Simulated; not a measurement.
# Ba2HfC3: a trial structure relaxed, part 2 of 2

Where does this trial cell of Ba2HfC3 go when cell and atoms are let free?

DFT PBE, scalar-relativistic, plane waves, PAW. The steps go on from the part before.

### Step 4. Relaxation on the finer mesh

The end of the coarse run is made exact in the group found at a tolerance of 0.06 Å and reduced to its primitive cell.

File input.yaml:

```yaml
crystal:
  lattice:
    - [6.7707106105, 0.0, 0.0]
    - [-3.3853553053, 5.8636073904, 0.0]
    - [0.0, 0.0, 3.5496628155]
  atoms:
    - { symbol: Ba, position: [0.6666666667, 0.3333333333, 0.0] }
    - { symbol: Ba, position: [0.3333333333, 0.6666666667, 0.0] }
    - { symbol: Hf, position: [0.0, 0.0, 0.0] }
    - { symbol: C, position: [0.5, 0.5, 0.5] }
    - { symbol: C, position: [0.5, 0.0, 0.5] }
    - { symbol: C, position: [0.0, 0.5, 0.5] }
basis:
  ecutwfc: 420
kpoints:
  mp_grid: { grid: [6, 6, 10] }
hamiltonian:
  xc: pbe
scf:
  occupations: { method: gaussian, width: 0.1 }
output:
  forces: true
  stress: true
  eigenvalues: true
relax:
  adjacent_minimum: "off"
  f_tol: 0.01
  max_steps: 80
  cell: { stress_tol: 0.05 }
```

Started as:

```
$ dft run input.yaml --threads 1 --pin off --max-ram 2048MiB --backend cpu --events-out ev --progress --plain --runs-dir out
```

Log:

```text
Warning: RAYON_NUM_THREADS=1 ignored (pool sized by the plan → 1); use --threads N
Engine: dft, aarch64-unknown-linux-gnu
Pseudopotentials: kind: paw
Pseudopotential: Ba, paw, valence charge 10, recommended cutoff 420 eV (normal), Ba.paw
Pseudopotential: Hf, paw, valence charge 26, recommended cutoff 420 eV (normal), Hf.paw
Pseudopotential: C, paw, valence charge 4, recommended cutoff 420 eV (normal), C.paw
Functional definition: PBE
  parameter kappa = 0.804
  parameter beta = 0.06672455060314922
  exchange = pbe_x(kappa = kappa, mu = beta*pi^2/3)
  correlation = pbe_c(beta = beta)
Crystal: 6 atoms, lattice volume = 140.924 Å³
Basis set: ecut = 420 eV, 2771 PW (Γ), exchange–correlation on 96×96×48 points (8 copies of the dense FFT grid, shifted against one another)
Bands: 35, of which v1, the nominal top of the filled ones, is band 29 counted from 1 (28 counted from 0)
Symmetry: 24 space group operations
Space group: P6/mmm (ITA 191), of the structure as read, at distance tolerance 5.2e-5 Å
k-points: 42 of 360
Non-local potential: Ba, projectors of the file, l = 0: 3, l = 1: 2, l = 2: 2, l = 3: 2
Non-local potential: Hf, projectors of the file, l = 0: 3, l = 1: 2, l = 2: 2, l = 3: 3
Non-local potential: C, projectors of the file, l = 0: 2, l = 1: 2, l = 2: 1
PAW form: soft (Blöchl's): semilocal exchange-correlation on the pseudo side does not see the compensation charge
PAW one-centre angular grid: Ba, 194 points (default); XC on 64 Gauss nodes
PAW one-centre angular grid: Hf, 590 points (default); XC on 64 Gauss nodes
PAW one-centre angular grid: C, 110 points (default); XC on 64 Gauss nodes
Initial density: superposition of atomic densities (neutral atoms: chi_scale 0, normalization atom), corrected by the library's trained network
Initial wavefunctions: pseudopotential atomic-orbital guess
Functional: x = pbe(κ = 0.804, μ = 0.2195149727645171), c = pbe(β = 0.06672455060314922)
SCF iter   1: F=—  HF=-28357.572203 eV  |F-HF|=—  |Δ(HF+E_count)|=         —  Δρ=7.75e-3  dr2=9.76e-2  ethr=1.77e-3  ⟨swp⟩=5.6  Hψ=5431  notcnv=0
preconditioner: auto → Kerker (q_TF=auto, 2.353 Å⁻¹)  [metal: Δε(μ)=0.016 eV  Ē_g=9.254 eV  σ=0.100 eV  W_gap=0.09  n_scr=32 (ndim 8)  ℏωp=21.2 eV  f_vac=0.000  D(μ)=9.92/eV (n_scr^D=100)]
SCF iter   2: F=—  HF=-28357.558352 eV  |F-HF|=—  |Δ(HF+E_count)|=   1.39e-2  Δρ=3.98e-3  dr2=3.15e-2  ethr=1.68e-4  ⟨swp⟩=1.4  Hψ=1940  notcnv=0
SCF iter   3: F=—  HF=-28357.552046 eV  |F-HF|=—  |Δ(HF+E_count)|=   6.31e-3  Δρ=8.39e-4  dr2=1.70e-3  ethr=5.43e-5  ⟨swp⟩=2.4  Hψ=2659  notcnv=0
SCF iter   4: F=—  HF=-28357.552206 eV  |F-HF|=—  |Δ(HF+E_count)|=   1.60e-4  Δρ=5.65e-4  dr2=7.14e-4  ethr=2.93e-6  ⟨swp⟩=2.2  Hψ=2705  notcnv=0
SCF iter   5: F=—  HF=-28357.551811 eV  |F-HF|=—  |Δ(HF+E_count)|=   3.95e-4  Δρ=2.33e-4  dr2=8.98e-5  ethr=1.23e-6  ⟨swp⟩=2.0  Hψ=2634  notcnv=0
SCF iter   6: F=—  HF=-28357.551852 eV  |F-HF|=—  |Δ(HF+E_count)|=   4.10e-5  Δρ=4.42e-5  dr2=4.01e-6  ethr=1.55e-7  ⟨swp⟩=2.0  Hψ=2633  notcnv=0  defer=3
SCF iter   7: F=—  HF=-28357.551852 eV  |F-HF|=—  |Δ(HF+E_count)|=   2.57e-7  Δρ=1.45e-5  dr2=4.08e-7  ethr=6.92e-9  ⟨swp⟩=2.0  Hψ=2687  notcnv=0  defer=3
SCF iter   8: F=-28357.551852 eV  HF=-28357.551852 eV  |F-HF|=1.87e-9  |Δ(HF+E_count)|=   1.29e-8  Δρ=2.81e-6  dr2=1.02e-8  ethr=1.72e-10  ⟨swp⟩=6.5  Hψ=5882  notcnv=0
the search or the solves at the SCF's close seem to have found levels that the self-consistency loop had missed (the run counts 1). By its estimate they hold under 1e-12 electrons; where the run keeps them, the occupations were computed again with them
SCF 1 converged in 8 iterations: F = -28357.551852 eV  dr2 = 1.02e-8
relax step   1: F+E_penalty+E_count = -28357.55185224 eV  Δ(F+E_penalty+E_count) = +0.000e0 eV  max|allowed force component| = 1.089e-17 eV/Å  Δτ_max = 0.0000 Å  P = -0.162 GPa  Ω = 140.924 Å³  (8 SCF iters, dr2 threshold 1.00e-7 eV, accepted)
Crystal: 6 atoms, lattice volume = 140.143 Å³
Basis set: ecut = 420 eV, 2747 PW (Γ), exchange–correlation on 96×96×48 points (8 copies of the dense FFT grid, shifted against one another)
Initial density: handed on by an earlier stage of this run
Initial wavefunctions: those handed on with the density
iter 1 solved again at ethr=2.57e-5 eV; its pass at ethr=3.10e-3 eV (dr2=1.49e-2 eV) is discarded
SCF iter   1: F=—  HF=-28357.554114 eV  |F-HF|=—  |Δ(HF+E_count)|=         —  Δρ=1.77e-3  dr2=1.52e-2  ethr=2.57e-5  ⟨swp⟩=2.2  Hψ=6492  notcnv=0
preconditioner: auto → Kerker (q_TF=auto, 2.355 Å⁻¹)  [metal: Δε(μ)=0.003 eV  Ē_g=9.317 eV  σ=0.100 eV  W_gap=0.02  n_scr=32 (ndim 8)  ℏωp=21.3 eV  f_vac=0.000  D(μ)=10.51/eV (n_scr^D=112)]
SCF iter   2: F=—  HF=-28357.553249 eV  |F-HF|=—  |Δ(HF+E_count)|=   8.65e-4  Δρ=6.58e-4  dr2=1.99e-3  ethr=2.57e-5  ⟨swp⟩=1.2  Hψ=1478  notcnv=0
SCF iter   3: F=—  HF=-28357.553057 eV  |F-HF|=—  |Δ(HF+E_count)|=   1.92e-4  Δρ=1.29e-4  dr2=4.32e-5  ethr=3.44e-6  ⟨swp⟩=1.7  Hψ=1755  notcnv=0
SCF iter   4: F=—  HF=-28357.553097 eV  |F-HF|=—  |Δ(HF+E_count)|=   3.98e-5  Δρ=7.44e-5  dr2=9.23e-6  ethr=7.44e-8  ⟨swp⟩=2.3  Hψ=2671  notcnv=0
SCF iter   5: F=—  HF=-28357.553091 eV  |F-HF|=—  |Δ(HF+E_count)|=   5.46e-6  Δρ=2.64e-5  dr2=8.11e-7  ethr=1.59e-8  ⟨swp⟩=2.1  Hψ=2616  notcnv=0
SCF iter   6: F=-28357.553091 eV  HF=-28357.553091 eV  |F-HF|=5.03e-9  |Δ(HF+E_count)|=   7.34e-8  Δρ=7.49e-6  dr2=8.48e-8  ethr=4.86e-10  ⟨swp⟩=6.0  Hψ=5861  notcnv=0
SCF 2 converged in 6 iterations: F = -28357.553091 eV  dr2 = 8.48e-8
relax step   2: F+E_penalty+E_count = -28357.55309148 eV  Δ(F+E_penalty+E_count) = -1.239e-3 eV  max|allowed force component| = 6.553e-18 eV/Å  Δτ_max = 0.0000 Å  P = +0.081 GPa  Ω = 140.143 Å³  energy of the carried Pulay correction = +5.034e-4 eV  (6 SCF iters, dr2 threshold 2.82e-7 eV, accepted)
Crystal: 6 atoms, lattice volume = 140.381 Å³
Basis set: ecut = 420 eV, 2735 PW (Γ), exchange–correlation on 96×96×48 points (8 copies of the dense FFT grid, shifted against one another)
iter 1 solved again at ethr=2.52e-6 eV; its pass at ethr=3.10e-3 eV (dr2=1.46e-3 eV) is discarded
SCF iter   1: F=—  HF=-28357.553221 eV  |F-HF|=—  |Δ(HF+E_count)|=         —  Δρ=5.13e-4  dr2=1.50e-3  ethr=2.52e-6  ⟨swp⟩=2.5  Hψ=6796  notcnv=0
preconditioner: auto → Kerker (q_TF=auto, 2.355 Å⁻¹)  [metal: Δε(μ)=0.020 eV  Ē_g=9.330 eV  σ=0.100 eV  W_gap=0.11  n_scr=32 (ndim 8)  ℏωp=21.3 eV  f_vac=0.000  D(μ)=10.50/eV (n_scr^D=112)]
SCF iter   2: F=—  HF=-28357.553137 eV  |F-HF|=—  |Δ(HF+E_count)|=   8.43e-5  Δρ=1.72e-4  dr2=1.60e-4  ethr=2.52e-6  ⟨swp⟩=1.0  Hψ=1472  notcnv=0
SCF iter   3: F=—  HF=-28357.553123 eV  |F-HF|=—  |Δ(HF+E_count)|=   1.38e-5  Δρ=4.67e-5  dr2=5.40e-6  ethr=2.75e-7  ⟨swp⟩=1.5  Hψ=1515  notcnv=0
SCF iter   4: F=—  HF=-28357.553163 eV  |F-HF|=—  |Δ(HF+E_count)|=   3.93e-5  Δρ=3.06e-5  dr2=1.77e-6  ethr=9.30e-9  ⟨swp⟩=2.4  Hψ=2591  notcnv=0
SCF iter   5: F=—  HF=-28357.553162 eV  |F-HF|=—  |Δ(HF+E_count)|=   9.71e-7  Δρ=1.08e-5  dr2=1.93e-7  ethr=3.05e-9  ⟨swp⟩=2.0  Hψ=2614  notcnv=0
SCF iter   6: F=—  HF=-28357.553162 eV  |F-HF|=—  |Δ(HF+E_count)|=   4.36e-8  Δρ=3.81e-6  dr2=3.10e-8  ethr=5.21e-11  ⟨swp⟩=5.9  Hψ=5821  notcnv=0
SCF iter   7: F=-28357.553162 eV  HF=-28357.553162 eV  |F-HF|=1.46e-10  |Δ(HF+E_count)|=   1.06e-8  Δρ=7.39e-7  dr2=9.02e-10  ethr=5.21e-11  ⟨swp⟩=4.2  Hψ=5097  notcnv=0
the search or the solves at the SCF's close seem to have found levels that the self-consistency loop had missed (the run counts 1). By its estimate they hold under 1e-12 electrons; where the run keeps them, the occupations were computed again with them
SCF 3 converged in 7 iterations: F = -28357.553162 eV  dr2 = 9.02e-10
relax step   3: F+E_penalty+E_count = -28357.55316162 eV  Δ(F+E_penalty+E_count) = -7.014e-5 eV  max|allowed force component| = 1.812e-17 eV/Å  Δτ_max = 0.0000 Å  P = +0.047 GPa  Ω = 140.381 Å³  energy of the carried Pulay correction = +3.676e-4 eV  (7 SCF iters, dr2 threshold 3.02e-8 eV, accepted)
Crystal: 6 atoms, lattice volume = 140.928 Å³
iter 1 solved again at ethr=1.56e-5 eV; its pass at ethr=3.10e-3 eV (dr2=9.03e-3 eV) is discarded
SCF iter   1: F=—  HF=-28357.553917 eV  |F-HF|=—  |Δ(HF+E_count)|=         —  Δρ=1.41e-3  dr2=9.57e-3  ethr=1.56e-5  ⟨swp⟩=2.0  Hψ=7183  notcnv=0
preconditioner: auto → Kerker (q_TF=auto, 2.353 Å⁻¹)  [metal: Δε(μ)=0.004 eV  Ē_g=9.319 eV  σ=0.100 eV  W_gap=0.02  n_scr=32 (ndim 8)  ℏωp=21.2 eV  f_vac=0.000  D(μ)=10.59/eV (n_scr^D=112)]
SCF iter   2: F=—  HF=-28357.553261 eV  |F-HF|=—  |Δ(HF+E_count)|=   6.56e-4  Δρ=5.13e-4  dr2=1.10e-3  ethr=1.56e-5  ⟨swp⟩=1.1  Hψ=1475  notcnv=0
SCF iter   3: F=—  HF=-28357.553129 eV  |F-HF|=—  |Δ(HF+E_count)|=   1.32e-4  Δρ=1.43e-4  dr2=5.41e-5  ethr=1.89e-6  ⟨swp⟩=1.6  Hψ=1525  notcnv=0
SCF iter   4: F=—  HF=-28357.553162 eV  |F-HF|=—  |Δ(HF+E_count)|=   3.32e-5  Δρ=1.01e-4  dr2=1.96e-5  ethr=9.32e-8  ⟨swp⟩=2.6  Hψ=2700  notcnv=0
SCF iter   5: F=—  HF=-28357.553147 eV  |F-HF|=—  |Δ(HF+E_count)|=   1.51e-5  Δρ=3.81e-5  dr2=2.51e-6  ethr=3.39e-8  ⟨swp⟩=2.0  Hψ=2491  notcnv=0
SCF iter   6: F=—  HF=-28357.553149 eV  |F-HF|=—  |Δ(HF+E_count)|=   2.26e-6  Δρ=1.15e-5  dr2=2.69e-7  ethr=4.32e-9  ⟨swp⟩=2.0  Hψ=2633  notcnv=0
SCF iter   7: F=-28357.553149 eV  HF=-28357.553149 eV  |F-HF|=3.73e-9  |Δ(HF+E_count)|=   9.73e-8  Δρ=2.18e-6  dr2=7.00e-9  ethr=2.22e-11  ⟨swp⟩=4.5  Hψ=7218  notcnv=0
SCF 4 converged in 7 iterations: F = -28357.553149 eV  dr2 = 7.00e-9
relax step   4: F+E_penalty+E_count = -28357.55314948 eV  Δ(F+E_penalty+E_count) = +1.213e-5 eV  max|allowed force component| = 9.252e-18 eV/Å  Δτ_max = 0.0000 Å  P = -0.004 GPa  Ω = 140.928 Å³  energy of the carried Pulay correction = +6.845e-5 eV  (7 SCF iters, dr2 threshold 1.29e-8 eV, accepted)
Initial wavefunctions: pseudopotential atomic-orbital guess (no wavefunctions were taken with the density)
iter 1 solved again at ethr=9.24e-8 eV; its pass at ethr=3.10e-3 eV (dr2=5.36e-5 eV) is discarded
SCF iter   1: F=—  HF=-28357.553125 eV  |F-HF|=—  |Δ(HF+E_count)|=         —  Δρ=2.13e-5  dr2=8.79e-8  ethr=9.24e-8  ⟨swp⟩=4.0  Hψ=10173  notcnv=0
preconditioner: auto → Kerker (q_TF=auto, 2.353 Å⁻¹)  [metal: Δε(μ)=0.004 eV  Ē_g=9.309 eV  σ=0.100 eV  W_gap=0.03  n_scr=32 (ndim 8)  ℏωp=21.2 eV  f_vac=0.000  D(μ)=10.51/eV (n_scr^D=112)]
SCF iter   2: F=—  HF=-28357.553165 eV  |F-HF|=—  |Δ(HF+E_count)|=   3.93e-5  Δρ=1.16e-5  dr2=3.26e-8  ethr=1.52e-10  ⟨swp⟩=2.1  Hψ=2715  notcnv=0
SCF iter   3: F=—  HF=-28357.553165 eV  |F-HF|=—  |Δ(HF+E_count)|=   2.52e-7  Δρ=2.66e-6  dr2=5.09e-9  ethr=5.62e-11  ⟨swp⟩=2.0  Hψ=2228  notcnv=0
SCF iter   4: F=—  HF=-28357.553165 eV  |F-HF|=—  |Δ(HF+E_count)|=   1.13e-8  Δρ=5.77e-7  dr2=9.82e-10  ethr=8.78e-12  ⟨swp⟩=2.0  Hψ=2608  notcnv=0
SCF iter   5: F=—  HF=-28357.553165 eV  |F-HF|=—  |Δ(HF+E_count)|=  1.24e-10  Δρ=3.71e-7  dr2=4.12e-10  ethr=1.69e-12  ⟨swp⟩=2.0  Hψ=2484  notcnv=0
SCF iter   6: F=-28357.553165 eV  HF=-28357.553165 eV  |F-HF|=3.64e-12  |Δ(HF+E_count)|=  1.27e-10  Δρ=1.15e-7  dr2=2.18e-11  ethr=1.00e-12  ⟨swp⟩=4.8  Hψ=6276  notcnv=0
SCF 5 converged in 6 iterations: F = -28357.553165 eV  dr2 = 2.18e-11
relax step   5: F+E_penalty+E_count = -28357.55316500 eV  Δ(F+E_penalty+E_count) = -1.551e-5 eV  max|allowed force component| = 7.710e-18 eV/Å  Δτ_max = 0.0000 Å  P = -0.003 GPa  Ω = 140.928 Å³  stress off target by 2.50e-2 GPa  SCF on the basis re-selected at this cell (its energy is not comparable with the rows above)  (6 SCF iters)
basis re-selected at this cell: Δ(F+E_penalty+E_count) = -1.551e-5 eV, ΔP = +0.000 GPa vs the last step (what re-selecting the basis moved, of the pressure what is left beyond the Pulay correction that the steps carried, after the strain that the cell walked since its last selection, with what the two solves' SCF thresholds leave and, on support functions, any second-order correction that the steps lacked; it is no measure of the basis error at this ecutwfc). This SCF's stress stands 2.50e-2 GPa from its target on what of the cell is left free (relax.cell.stress_tol is 5.00e-2 GPa) and its largest allowed force component is 7.71e-18 eV/Å (relax.f_tol is 1.00e-2 eV/Å): within both
SCF converged after 6 iterations
Free energy (F): -28357.553165 eV
Harris-Foulkes:  -28357.553165 eV  (|F-HF|=3.64e-12)
Internal energy: -28357.500592 eV  (E = F + TS)
E sigma→0 (E₀):  -28357.526878 eV
Entropy (-TS):   -0.052573 eV (-8.762 meV/atom)
Fermi energy:    8.759966 eV
--- Per-component energies (eV) ---
  E_band       = -313.850023
  E_kinetic    = 997.014552
  E_local      = -8113.781757  (includes V_loc(G=0)·N_el)
  E_nonlocal   = -1043.819772
  E_hartree    = 3604.514931
  E_xc         = -770.137037
  E_vxc        = -702.593262  (∫ρ·V_xc dr)
  E_paw        = -17671.402766  (= ΣΔE_a)
  E_vpaw       = 1340.300143  (= ΣTr[D̂ρ^β])
  E_aug_tail   = 0.000004  (compensation charges beyond the density's cutoff)
  E_ewald      = -5359.888747
  E_smearing   = -0.052573  (= −TS)
  E_closure    = -0.000000  (closes the sum)
  Σ components = -28357.553165   (vs F -28357.553165, Δ=0.00e0)
--- Forces (eV/Å), atoms counted from 1 ---
  atom   1  Ba     0.00000000     0.00000000    -0.00000000
  atom   2  Ba    -0.00000000    -0.00000000     0.00000000
  atom   3  Hf    -0.00000000     0.00000000     0.00000000
  atom   4  C      0.00000000    -0.00000000     0.00000000
  atom   5  C      0.00000000     0.00000000     0.00000000
  atom   6  C      0.00000000     0.00000000     0.00000000
  max |Σ_I F_I| component: 2.31e-18 eV/Å
--- Stress (GPa, compression-positive) ---
        0.007340       0.000000       0.000000
        0.000000       0.007340       0.000000
        0.000000       0.000000      -0.025010
  P = ⅓ Tr σ = -0.0034 GPa (-0.034 kbar)
--- Band table (eV; the first three rows and the last of 42) ---
  k-point 0: bands = ["-55.2374", "-23.8493", "-23.8493", "-23.4943", "-17.2246", "-17.0742", "-5.2784", "-5.2781", "-5.2234", "-5.2234", "-5.1712", "-5.1712", "-5.1340", "-3.9413", "-3.9413", "-2.5183", "-2.5183", "-1.8984", "-1.5749", "-0.0927", "2.3332", "2.3332", "6.0616", "6.7402", "7.0896", "7.0896", "8.3185", "8.3185", "8.4751", "9.2781", "9.2781", "9.3193", "9.6368", "9.6368", "10.1692"]
  k-point 1: bands = ["-55.2370", "-23.8482", "-23.8482", "-23.5066", "-17.1994", "-17.0508", "-5.2784", "-5.2781", "-5.2236", "-5.2236", "-5.1704", "-5.1704", "-5.1357", "-3.8663", "-3.8663", "-2.4771", "-2.4771", "-2.4191", "-1.8529", "0.3894", "2.1350", "2.1350", "6.2629", "7.1038", "7.1038", "7.1592", "8.3388", "8.3388", "8.4991", "9.3154", "9.3154", "9.3427", "9.3427", "9.3667", "10.0100"]
  k-point 2: bands = ["-55.2359", "-23.8454", "-23.8454", "-23.5387", "-17.1321", "-16.9887", "-5.2783", "-5.2780", "-5.2242", "-5.2242", "-5.1681", "-5.1681", "-5.1401", "-3.6509", "-3.6509", "-3.3026", "-2.4925", "-2.3654", "-2.3654", "1.1959", "1.6151", "1.6151", "6.7742", "7.0816", "7.0816", "8.1747", "8.4133", "8.4133", "8.4460", "8.7993", "8.7993", "9.4174", "9.4174", "9.4970", "9.8075"]
  k-point 41: bands = ["-55.2332", "-23.8381", "-23.8381", "-23.6218", "-16.8828", "-16.8828", "-5.2784", "-5.2779", "-5.2258", "-5.2258", "-5.1620", "-5.1620", "-5.1508", "-4.3817", "-4.3817", "-2.9227", "-2.4603", "-2.4603", "-1.9519", "0.0871", "1.3426", "1.3426", "7.4711", "7.5077", "7.7354", "7.7354", "8.0112", "8.0284", "8.0284", "8.8715", "8.8715", "8.9202", "9.7855", "9.7855", "10.0130"]
--- Relaxed structure (4 steps of the walk, 4 accepted, 1 SCFs on fresh bases) ---
  F+E_penalty+E_count = -28357.55316500 eV   max|allowed force component| = 7.710e-18 eV/Å   (the final SCF, on the basis selected at the relaxed cell)
  cell:  # Å, volume = 140.9282 Å³
    - [6.806738266485674, 2.9021038474467137e-11, 1.4199519832413989e-33]
    - [-3.40336913326797, 5.894808255673736, -1.2886651632229374e-33]
    - [7.882247939073666e-34, -3.503221306254963e-34, 3.51228061059666]
  atoms:
    - { symbol: Ba, position: [0.6666666666666669, 0.33333333333333326, 3.181458472483787e-35] }
    - { symbol: Ba, position: [0.3333333333333333, 0.6666666666666666, -8.877941111224261e-36] }
    - { symbol: Hf, position: [6.529404622013684e-35, 2.3721734960386045e-35, -8.736647618737869e-36] }
    - { symbol: C, position: [0.5, 0.4999999999999999, 0.5] }
    - { symbol: C, position: [0.5, 2.9714463595216227e-35, 0.5] }
    - { symbol: C, position: [-4.3043098951618275e-35, 0.4999999999999999, 0.5] }
```

It took 63 s on 1 thread of Arm Neoverse V1, shared host; peak memory 0.5 GiB.

The steps of the relaxation:

| step | E - E(step 1) (eV/cell) | largest force component (eV/Å) | pressure (GPa) | volume (Å³) |
| --- | --- | --- | --- | --- |
| 1 | 0.0000 | 0.0000 | -0.16 | 140.92 |
| 2 | -0.0012 | 0.0000 | 0.08 | 140.14 |
| 3 | -0.0013 | 0.0000 | 0.05 | 140.38 |
| 4 | -0.0013 | 0.0000 | 0.00 | 140.93 |
| 5 | -0.0013 | 0.0000 | 0.00 | 140.93 |

Step 1 is the start. Step 5 repeats the geometry before it on a plane-wave basis chosen anew for that cell, so its energy need not be comparable with the rows above.

|  | before | after | change |
| --- | --- | --- | --- |
| a (Å) | 6.771 | 6.807 | +0.5 % |
| b (Å) | 6.771 | 6.807 | +0.5 % |
| c (Å) | 3.550 | 3.512 | -1.1 % |
| volume (Å³/atom) | 23.49 | 23.49 | 0.0 % |
| shortest distance (Å) | 2.640 | 2.635 | -0.2 % |
| space group (0.01 Å) | P6/mmm | P6/mmm | same |

The run keeps the 24 symmetry operations of the start, so it could not have lowered the symmetry.

### Step 5. A run with other settings

File input.yaml:

```yaml
crystal:
  lattice:
    - [6.8067382665, 0.0, 0.0]
    - [-3.4033691333, 5.8948082557, 0.0]
    - [0.0, 0.0, 3.5122806106]
  atoms:
    - { symbol: Ba, position: [0.6666666667, 0.3333333333, 0.0] }
    - { symbol: Ba, position: [0.3333333333, 0.6666666667, 0.0] }
    - { symbol: Hf, position: [0.0, 0.0, 0.0] }
    - { symbol: C, position: [0.5, 0.5, 0.5] }
    - { symbol: C, position: [0.5, 0.0, 0.5] }
    - { symbol: C, position: [0.0, 0.5, 0.5] }
basis:
  ecutwfc: 420
kpoints:
  mp_grid: { grid: [6, 6, 10] }
hamiltonian:
  xc: pbe
  hubbard: { sites: [{ species: Hf, l: d, u_eff: 40.0 }] }
scf:
  occupations: { method: gaussian, width: 0.1 }
  max_iter: 75
output:
  forces: true
  eigenvalues: true
  stress: true
```

Started as:

```
$ dft run input.yaml --threads 1 --pin off --max-ram 2048MiB --backend cpu --events-out ev --progress --plain --runs-dir out
```

Log (excerpt; [...] marks lines left out):

```text
Warning: RAYON_NUM_THREADS=1 ignored (pool sized by the plan → 1); use --threads N
Ba: projections on atomic orbitals take those of the free atom [Kr 4d10] 5s2 5p6 6s2, of charge +0.00 (hamiltonian.pseudopotentials.projection_atoms); the dataset's partial waves leave at most 9.7e-6 of an orbital's norm unspanned inside its sphere
Hf: projections on atomic orbitals take those of the free atom [Kr 4d10] 4f14 5s2 5p6 5d2 6s2, of charge +0.00 (hamiltonian.pseudopotentials.projection_atoms); the dataset's partial waves leave at most 4.9e-5 of an orbital's norm unspanned inside its sphere
C: projections on atomic orbitals take those of the free atom [He] 2s2 2p2, of charge +0.00 (hamiltonian.pseudopotentials.projection_atoms); the dataset's partial waves leave at most 3.7e-9 of an orbital's norm unspanned inside its sphere
[...]
[... 1 set-up line as earlier in the session ...]
[...]
SCF iter  11: F=-28348.624224 eV  HF=-28348.624224 eV  |F-HF|=2.65e-8  |Δ(HF+E_count)|=   6.63e-8  Δρ=4.80e-6  dr2=5.31e-8  ethr=1.72e-10  ⟨swp⟩=13.4  Hψ=11165  notcnv=0
[...]
SCF converged after 11 iterations
Free energy (F): -28348.624224 eV
[...]
E sigma→0 (E₀):  -28348.603717 eV
Entropy (-TS):   -0.041013 eV (-6.836 meV/atom)
Fermi energy:    9.988703 eV
[...]
--- Forces (eV/Å), atoms counted from 1 ---
  atom   1  Ba     0.00000000     0.00000000     0.00000000
  atom   2  Ba    -0.00000000    -0.00000000     0.00000000
  atom   3  Hf     0.00000000     0.00000000     0.00000000
  atom   4  C     -0.00000000     0.00000000     0.00000000
  atom   5  C      0.00000000    -0.00000000     0.00000000
  atom   6  C      0.00000000     0.00000000     0.00000000
[...]
--- Stress (GPa, compression-positive) ---
        9.296597       0.000000       0.000000
        0.000000       9.296597       0.000000
        0.000000       0.000000      17.860853
  P = ⅓ Tr σ = 12.1513 GPa (121.513 kbar)
--- Band table (eV; the first three rows and the last of 42) ---
[...]
Occupation matrices written to <dir>
```

Wall time 25 s (1 thread of Arm Neoverse V1, shared host); peak memory 0.62 GiB.

### Step 6. Checking the result

This run ends as converged, with warnings (filled band counts differ across k points). That alone doesn't make the input a sound one.

Look at the input: hamiltonian.hubbard.sites is [{species: Hf, l: d, u_eff: 40.0}]. The Hubbard parameter is far from any physical value.

To undo it: delete hamiltonian.hubbard.sites.

```csv
run,ending,energy change,pressure (GPa),gap (eV),force (eV/Å),cycles,time
step 4,converged,0,0.0,0.00,0.00,-,63 s
altered,converged,+1.49 eV/atom (U changed: no physical gain or loss),12.2,0.00,0.00,11,25 s
```

Changing the Hubbard U moves the energy by +1.49 eV/atom, and the pressure goes from 0.0 to 12.2 GPa. The U term adds an energy of its own, so the shift says nothing about which run is better.

### Step 7. Results

What follows sums up all 2 parts. Changes of volume or cell count from the first structure of part 1.

| quantity | value |
| --- | --- |
| symmetry at the end (tolerance 0.05 Å) | space group P6/mmm (No. 191) |
| conventional cell | a = 6.807 Å, b = 6.807 Å, c = 3.512 Å, α = 90.00°, β = 90.00°, γ = 120.00° |
| volume | 23.49 Å³/atom |
| energy over the elements | +2.62 eV/atom |
| gap on the mesh | none (metal) |

In words: The space group P6/mmm (No. 191) is kept, and the volume per atom grows by 13.8 % from the first guess. The formation energy is positive, so the separate elements lie lower. No finished test with a distortion of lower symmetry is shown, so the end may be a saddle point. Spin-orbit coupling is left out for Hf.
